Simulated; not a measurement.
# Molecular dynamics of La₂Tl₃P₄S₁₄, charge -1

Input file:

```yaml
crystal:
  lattice:
    - [10.688992, -3.444886, 0.0]
    - [10.688992, 3.444886, 0.0]
    - [-3.04533, 0.0, 9.119754]
  atoms:
    - { symbol: La, position: [0.652603, 0.652603, 0.838355] }
    - { symbol: La, position: [0.347397, 0.347397, 0.161645] }
    - { symbol: Tl, position: [0.010029, 0.010029, 0.253238] }
    - { symbol: Tl, position: [0.686738, 0.686738, 0.326737] }
    - { symbol: Tl, position: [0.313262, 0.313262, 0.673263] }
    - { symbol: P, position: [0.546052, 0.546052, 0.466097] }
    - { symbol: P, position: [0.453948, 0.453948, 0.533903] }
    - { symbol: P, position: [0.835165, 0.835165, 0.931326] }
    - { symbol: P, position: [0.164835, 0.164835, 0.068674] }
    - { symbol: S, position: [0.489227, 0.489227, 0.759771] }
    - { symbol: S, position: [0.510773, 0.510773, 0.240229] }
    - { symbol: S, position: [0.766314, 0.766314, 0.721228] }
    - { symbol: S, position: [0.233686, 0.233686, 0.278772] }
    - { symbol: S, position: [0.154984, 0.646742, 0.439647] }
    - { symbol: S, position: [0.646742, 0.154984, 0.439647] }
    - { symbol: S, position: [0.845016, 0.353258, 0.560353] }
    - { symbol: S, position: [0.353258, 0.845016, 0.560353] }
    - { symbol: S, position: [0.139618, 0.653077, 0.958841] }
    - { symbol: S, position: [0.653077, 0.139618, 0.958841] }
    - { symbol: S, position: [0.860382, 0.346923, 0.041159] }
    - { symbol: S, position: [0.346923, 0.860382, 0.041159] }
    - { symbol: S, position: [0.21349, 0.21349, 0.908946] }
    - { symbol: S, position: [0.78651, 0.78651, 0.091054] }
total_charge: -1
basis:
  ecutwfc: 420.0
kpoints:
  mp_grid: { grid: [2, 2, 1] }
hamiltonian:
  xc: lda
scf:
  occupations: { method: fermi_dirac, width: 0.05 }
  lower_state_search: "off"
md:
  timestep: 2
  n_steps: 150
  ensemble: nve
  temperature: 2400.0
  initial_velocities: maxwell_boltzmann
  seed: 204513
```

Command:

```bash
$ dft run input.yaml --threads 2 --pin off --max-ram 5120MiB --backend cpu --events-out ev --progress --plain --runs-dir out
```

It starts from an unrelaxed structure (largest force component 1.09 eV/Å).

Output, in part (step lines):

```
md step     0: t =     0.00 fs  T =  2400.0 K  F+E_penalty+E_count = -60679.84316225 eV  E_kin = 6.824928 eV  conserved = -60673.01823431 eV  (11 SCF iters)
md step     1: t =     2.00 fs  T =  2347.1 K  F+E_penalty+E_count = -60679.69120823 eV  E_kin = 6.674544 eV  conserved = -60673.01666455 eV  (8 SCF iters)
md step     2: t =     4.00 fs  T =  2267.1 K  F+E_penalty+E_count = -60679.46201752 eV  E_kin = 6.446939 eV  conserved = -60673.01507871 eV  (8 SCF iters)
md step     3: t =     6.00 fs  T =  2167.7 K  F+E_penalty+E_count = -60679.17804820 eV  E_kin = 6.164462 eV  conserved = -60673.01358637 eV  (8 SCF iters)
md step     4: t =     8.00 fs  T =  2056.9 K  F+E_penalty+E_count = -60678.86136633 eV  E_kin = 5.849156 eV  conserved = -60673.01220984 eV  (8 SCF iters)
md step     5: t =    10.00 fs  T =  1941.8 K  F+E_penalty+E_count = -60678.53296185 eV  E_kin = 5.522013 eV  conserved = -60673.01094904 eV  (5 SCF iters)
md step     6: t =    12.00 fs  T =  1829.5 K  F+E_penalty+E_count = -60678.21245903 eV  E_kin = 5.202637 eV  conserved = -60673.00982202 eV  (4 SCF iters)
md step     7: t =    14.00 fs  T =  1726.2 K  F+E_penalty+E_count = -60677.91763006 eV  E_kin = 4.908751 eV  conserved = -60673.00887933 eV  (4 SCF iters)
[... lines left out ...]
```

The steps, from the saved trajectory:

| time (fs) | T (K) | potential energy less start (eV) | conserved less start (meV/atom) |
| --- | --- | --- | --- |
| 0.0 | 2400 | 0.000 | 0.00 |
| 10.0 | 1942 | 1.310 | 0.32 |
| 20.0 | 1515 | 2.528 | 0.45 |
| 30.0 | 1498 | 2.571 | 0.30 |
| 40.0 | 1539 | 2.451 | 0.16 |
| 50.0 | 1268 | 3.224 | 0.20 |
| 60.0 | 1238 | 3.315 | 0.41 |
| 70.0 | 1687 | 2.026 | -0.04 |
| 80.0 | 1476 | 2.633 | 0.28 |
| 90.0 | 1224 | 3.351 | 0.34 |
| 100.0 | 1177 | 3.484 | 0.31 |
| 110.0 | 1169 | 3.504 | 0.13 |
| 120.0 | 1081 | 3.762 | 0.49 |
| 130.0 | 1374 | 2.919 | 0.04 |
| 140.0 | 1293 | 3.156 | 0.29 |
| 150.0 | 1212 | 3.385 | 0.26 |
| 160.0 | 1195 | 3.434 | 0.38 |
| 170.0 | 1428 | 2.766 | 0.10 |
| 180.0 | 1455 | 2.698 | 0.41 |
| 190.0 | 1654 | 2.121 | 0.02 |
| 200.0 | 1493 | 2.586 | 0.32 |
| 210.0 | 1419 | 2.798 | 0.34 |
| 220.0 | 1590 | 2.310 | 0.26 |
| 230.0 | 1763 | 1.813 | 0.12 |
| 240.0 | 1587 | 2.317 | 0.24 |
| 250.0 | 1510 | 2.534 | 0.14 |
| 260.0 | 1449 | 2.710 | 0.28 |
| 270.0 | 1359 | 2.967 | 0.26 |
| 280.0 | 1275 | 3.207 | 0.32 |
| 290.0 | 1282 | 3.188 | 0.32 |
| 300.0 | 1415 | 2.807 | 0.30 |

All steps were run. The conserved energy stayed within 0.63 meV per atom of its start (net change 0.3 meV per atom), so the integration is sound. A run of 0.3 ps of so small a system gives no equilibrium averages. Limits of this set-up: coarse k mesh, charged cell in a uniform background, uncorrected.

Mean squared displacements from the first frame to the last, about the centre of mass: La 0.32 Å², Tl 0.91 Å², P 0.28 Å², S 0.57 Å².

Last frame:

```xyz
23
Lattice="10.6890 -3.4449 0.0000 10.6890 3.4449 0.0000 -3.0453 0.0000 9.1198" Properties=species:S:1:pos:R:3
La 11.296 -0.012 7.530
La 6.833 0.467 2.104
Tl -0.319 0.033 0.862
Tl 13.713 -0.086 3.384
Tl 5.132 -0.149 6.540
P 9.742 0.615 4.389
P 7.702 -0.288 4.930
P 14.735 -0.280 8.441
P 3.495 -0.183 0.701
S 8.031 -0.949 6.899
S 9.845 0.906 2.450
S 13.705 -0.308 6.550
S 4.355 -0.192 2.826
S 6.690 1.473 4.702
S 7.064 -1.894 3.718
S 11.206 -0.832 4.916
S 9.637 1.847 6.006
S 5.584 1.858 8.461
S 5.128 -1.683 8.721
S 12.998 -1.954 0.663
S 13.062 1.624 0.648
S 1.832 -0.124 8.265
S 16.251 -0.322 0.674
```

The run took 29 min on 2 threads of Arm Neoverse N1 (shared host), peak memory 1.5 GiB.
